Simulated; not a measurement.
# CaZn2P2: relaxation and properties, part 4 of 4

This session takes CaZn2P2 and sets out to find the equilibrium cell, compute bands, density of states and charges and locate the band edges and the effective masses.

DFT r2SCAN, scalar-relativistic, plane waves, PAW. The steps go on from the part before.

### 6 Levels beside the edges

The input, input.yaml:

```yaml
crystal:
  lattice:
    - [4.0130058811, 0.0, 0.0]
    - [-2.0065029406, 3.4753650386, 0.0]
    - [0.0, 0.0, 6.8134184467]
  atoms:
    - { symbol: Ca, position: [0.0, 0.0, 0.0] }
    - { symbol: Zn, position: [0.3333333333, 0.6666666667, 0.6332289873] }
    - { symbol: Zn, position: [0.6666666667, 0.3333333333, 0.3667710127] }
    - { symbol: P, position: [0.3333333333, 0.6666666667, 0.263523376] }
    - { symbol: P, position: [0.6666666667, 0.3333333333, 0.736476624] }
basis:
  ecutwfc: 500
kpoints:
  mp_grid: { grid: [12, 12, 4] }
hamiltonian:
  xc: r2scan
scf:
  occupations: { method: gaussian, width: 0.02 }
output:
  forces: false
  stress: false
  eigenvalues: true
  eigenstates:
    kpoints:
      - [0.0, 0.0, 0.0]
      - [0.012773794, -0.006386897, 0.0]
      - [-0.012773794, 0.006386897, 0.0]
      - [0.0, 0.01106243, 0.0]
      - [0.0, -0.01106243, 0.0]
      - [0.0, 0.0, 0.021687785]
      - [0.0, 0.0, -0.021687785]
      - [0.009032437, 0.003306101, 0.0]
      - [-0.009032437, -0.003306101, 0.0]
      - [0.009032437, -0.004516218, 0.015335579]
      - [-0.009032437, 0.004516218, -0.015335579]
      - [0.0, 0.00782232, 0.015335579]
      - [0.0, -0.00782232, -0.015335579]
      - [0.007374954, 0.00269942, 0.012521448]
      - [-0.007374954, -0.00269942, -0.012521448]
      - [0.0, 0.5, 0.0]
      - [0.012773794, 0.493613103, 0.0]
      - [-0.012773794, 0.506386897, 0.0]
      - [0.0, 0.51106243, 0.0]
      - [0.0, 0.48893757, 0.0]
      - [0.0, 0.5, 0.021687785]
      - [0.0, 0.5, -0.021687785]
      - [0.009032437, 0.503306101, 0.0]
      - [-0.009032437, 0.496693899, 0.0]
      - [0.009032437, 0.495483782, 0.015335579]
      - [-0.009032437, 0.504516218, -0.015335579]
      - [0.0, 0.50782232, 0.015335579]
      - [0.0, 0.49217768, -0.015335579]
      - [0.007374954, 0.50269942, 0.012521448]
      - [-0.007374954, 0.49730058, -0.012521448]
    e_range: [-2.615792, 2.615792]
checkpoint:
  read: start.run
  write: ck
  compress: false
  write_wavefunctions: false
  write_every: 100000
```

The run is started by

```sh
$ dft run input.yaml --threads 1 --pin off --max-ram 2560MiB --backend cpu --events-out ev --progress --plain --runs-dir out
```

Standard output:

```text
Warning: RAYON_NUM_THREADS=1 ignored (pool sized by the plan → 1); use --threads N
Engine: dft, aarch64-unknown-linux-gnu
Pseudopotentials: kind: paw
Pseudopotential: Ca, paw, valence charge 10, recommended cutoff 500 eV (meta_gga), Ca.paw
Pseudopotential: Zn, paw, valence charge 12, recommended cutoff 500 eV (meta_gga), Zn.paw
Pseudopotential: P, paw, valence charge 5, recommended cutoff 500 eV (meta_gga), P.paw
Functional definition: r2SCAN
  parameter k0 = 0.174
  parameter k1 = 0.065
  parameter a1 = 4.9479
  exchange = r2scan_x(k0 = k0, k1 = k1, a1 = a1)
  correlation = r2scan_c
Crystal: 5 atoms, lattice volume = 95.024 Å³
Basis set: ecut = 500 eV, 2431 PW (Γ), exchange–correlation on 120×120×200 points (64 copies of the dense FFT grid, shifted against one another)
Bands: 27, of which v1, the nominal top of the filled ones, is band 22 counted from 1 (21 counted from 0)
Symmetry: 12 space group operations
Space group: P-3m1 (ITA 164), of the structure as read, at distance tolerance 4.6e-5 Å
k-points: 69 of 576
Non-local potential: Ca, projectors of the file, l = 0: 3, l = 1: 2, l = 2: 2
Non-local potential: Zn, projectors of the file, l = 0: 2, l = 1: 2, l = 2: 3, l = 3: 1
Non-local potential: P, projectors of the file, l = 0: 2, l = 1: 2, l = 2: 2
PAW form: soft (Blöchl's): semilocal exchange-correlation on the pseudo side does not see the compensation charge
PAW frozen core: Ca, regenerated for the run's functional (the file was generated under x = pbe(κ = 0.804, μ = 0.2195149727645171), c = pbe(β = 0.06672455060314922))
PAW frozen core: Zn, regenerated for the run's functional (the file was generated under x = pbe(κ = 0.804, μ = 0.2195149727645171), c = pbe(β = 0.06672455060314922))
PAW frozen core: P, regenerated for the run's functional (the file was generated under x = pbe(κ = 0.804, μ = 0.2195149727645171), c = pbe(β = 0.06672455060314922))
PAW one-centre angular grid: Ca, 302 points (default); XC on 160 Gauss nodes
PAW one-centre angular grid: Zn, 590 points (default); XC on 261 of its mesh's 2673 points in the sphere
PAW one-centre angular grid: P, 302 points (default); XC on 160 Gauss nodes
Initial density: read from a saved state, or passed on in memory by an earlier SCF of this step, an earlier step, the calling program or the single point that the run made first
Stability of the state it starts from, as read at its close in the unpolarized treatment: not read negative (Ritz values of 1 − χ₀K, real part plus size of imaginary part, from 0.97 to 1.5, by its mixing steps under the symmetry group of the SCF that read it)
Initial wavefunctions: pseudopotential atomic-orbital guess
Functional: x = r2scan, c = r2scan; τ floored in thin density (d = 2e-4 eV/Å³)
iter 1 solved again at ethr=3.83e-7 eV; its pass at ethr=3.10e-3 eV (dr2=1.69e-4 eV) is discarded
SCF iter   1: F=—  HF=-9995.579202 eV  |F-HF|=—  |Δ(HF+E_count)|=         —  Δρ=1.12e-5  dr2=9.04e-8  dr2_τ=2.46e-9  ethr=3.83e-7  ⟨swp⟩=3.6  Hψ=16343  notcnv=0
eigensolver tolerance schedule: the retry pair's looser diagonalisation over-reported the residual by 1864.28 of it (diagonalisation noise at 0.30 of the residual, at the tolerance the schedule requests for it); recorded, not acted on — ethr = c·dr2/N_el stays at c = 1.0e-1
preconditioner: auto → Resta (q_TF=auto, 2.400 Å⁻¹)  ε∞=5.2  [insulator: Δε(μ)=1.116 eV  Ē_g=12.025 eV  σ=0.020 eV  W_gap=1.00  n_scr=22 (ndim 8)  ℏωp=24.7 eV  f_vac=0.005  D(μ)=0.00/eV (n_scr^D=0)  ε∞_Penn≈5.2]
SCF iter   2: F=—  HF=-9995.579203 eV  |F-HF|=—  |Δ(HF+E_count)|=   1.14e-6  Δρ=7.05e-6  dr2=3.82e-8  dr2_τ=5.29e-10  ethr=2.06e-10  ⟨swp⟩=6.4  Hψ=7288  notcnv=0
SCF iter   3: F=-9995.579203 eV  HF=-9995.579203 eV  |F-HF|=8.11e-10  |Δ(HF+E_count)|=   2.05e-8  Δρ=1.54e-6  dr2=3.80e-9  dr2_τ=5.20e-10  ethr=8.68e-11  ⟨swp⟩=1.0  Hψ=5244  notcnv=0
SCF 1 converged in 3 iterations: F = -9995.579203 eV  dr2 = 3.80e-9
NSCF: frozen V_eff on 30 k-points
SCF converged after 3 iterations
Free energy (F): -9995.579203 eV
Harris-Foulkes:  -9995.579203 eV  (|F-HF|=8.11e-10)
Internal energy: -9995.579203 eV  (E = F + TS)
E sigma→0 (E₀):  -9995.579203 eV
Fermi energy:    8.973048 eV
--- Per-component energies (eV) ---
  E_band       = -78.556766
  E_kinetic    = 681.207727
  E_local      = -4618.990593  (includes V_loc(G=0)·N_el)
  E_nonlocal   = 1362.028158
  E_hartree    = 1900.061425
  E_xc         = -504.078387
  E_vxc        = -434.682429  (∫ρ·V_xc dr)
  E_paw        = -5711.941685  (= ΣΔE_a)
  E_vpaw       = -891.600127  (= ΣTr[D̂ρ^β])
  E_aug_tail   = -0.000087  (compensation charges beyond the density's cutoff)
  E_vtau       = 23.357077  (kinetic-family band-sum trace: ∫τ·v_τ [+ j·A + Jᵃ·Aᵃ] dr)
  E_ewald      = -3103.098174
  E_core_change = -0.767587  (= ΣΔE_core)
  E_smearing   = -0.000000  (= −TS)
  E_closure    = -0.000000  (closes the sum)
  Σ components = -9995.579203   (vs F -9995.579203, Δ=0.00e0)
--- Band table (eV; the first three rows and the last of 69) ---
  k-point 0: bands = ["-34.0354", "-14.2381", "-14.1491", "-14.1491", "-3.9844", "-2.6271", "0.6851", "0.6851", "0.7661", "0.7661", "1.0212", "1.0212", "1.0617", "1.1489", "1.2857", "1.2857", "2.8524", "7.0504", "7.0504", "8.3119", "8.4152", "8.4152", "9.8463", "10.6522", "11.1001", "11.4634", "11.4634"]
  k-point 1: bands = ["-34.0354", "-14.2384", "-14.1491", "-14.1491", "-3.8690", "-2.8058", "0.6806", "0.6806", "0.7687", "0.7687", "0.8978", "1.0251", "1.0251", "1.1689", "1.2831", "1.2831", "3.4299", "7.1954", "7.1954", "7.2579", "8.1322", "8.1322", "9.8492", "11.0852", "11.5625", "11.5625", "11.8216"]
  k-point 2: bands = ["-34.0354", "-14.2387", "-14.1491", "-14.1491", "-3.7011", "-3.0349", "0.6763", "0.6763", "0.7713", "0.7713", "0.7946", "1.0289", "1.0289", "1.1719", "1.2805", "1.2805", "4.1785", "6.2496", "7.5345", "7.5345", "7.6746", "7.6746", "9.8758", "11.0764", "11.5090", "11.5090", "12.9412"]
  k-point 68: bands = ["-34.0271", "-14.2249", "-14.2249", "-14.2058", "-2.3321", "-2.3321", "0.8601", "0.8601", "0.8700", "0.9350", "0.9398", "1.0441", "1.0441", "1.1838", "1.4786", "1.4786", "3.0512", "3.0512", "4.1530", "5.3506", "6.4339", "6.4339", "10.8711", "10.8711", "12.8686", "13.2870", "13.4229"]
```

Run time: 29 s. Hardware: 1 thread of Arm Neoverse V1, shared host; peak memory 0.58 GiB.

The search puts the valence top at k = (0.000, 0.000, 0.000) and the conduction bottom at (0.000, 0.500, 0.000), 1.12 eV apart.

Effective masses from the curvature, by central differences over 0.02 1/Å, in electron masses along Cartesian directions (n/a: flat, of the wrong sign, or not an extremum):

| carrier | band | x | y | z | [110] | [101] | [011] | [111] |
| --- | --- | --- | --- | --- | --- | --- | --- | --- |
| hole | 22 | 0.46 | 0.46 | 0.61 | 0.46 | 0.60 | 1.00 | 0.40 |
| hole | 21 | 0.12 | 0.12 | 0.61 | 0.12 | 0.19 | 0.17 | 0.17 |
| electron | 23 | 0.13 | 1.13 | 1.26 | 0.24 | 0.24 | 1.26 | 0.33 |

### 7 Results

The summary covers parts 1 to 4. Changes of volume or cell count from the first structure of part 1.

| quantity | value |
| --- | --- |
| relaxed cell | a = 4.013 Å, b = 4.013 Å, c = 6.813 Å, α = 90.00°, β = 90.00°, γ = 120.00° |
| space group (0.01 Å) | P-3m1 (No. 164) |
| volume | 19.00 Å³/atom |
| formation energy (elements from runs with the same settings, not shown) | -0.85 eV/atom |
| gap | 1.12 eV, indirect on the path |
| Bader charges | Ca +1.45, Zn +0.64, P -1.36 e |
| gap over the zone | 1.12 eV, indirect |
| valence top, conduction bottom (fractional k) | (0.000, 0.000, 0.000), (0.000, 0.500, 0.000) |
| hole masses | 0.12 to 1.00 m0 along the directions sampled |
| electron masses | 0.13 to 1.26 m0 along the directions sampled |

In words: The relaxed volume is 1.6 % smaller than at the start. The start is a reported cell, which holds thermal expansion that this zero-temperature run lacks. The gap is 1.12 eV, with the valence top at Γ and the conduction bottom at M on the path. Of the projected weight, the top eV of the valence band is P 3p (93 %). By Bader's charges (1.5 e at most) the bonding is polar. Electron masses come out at 0.13 to 1.26 and hole masses at 0.12 to 1.00 m0. These cover the sampled directions only.
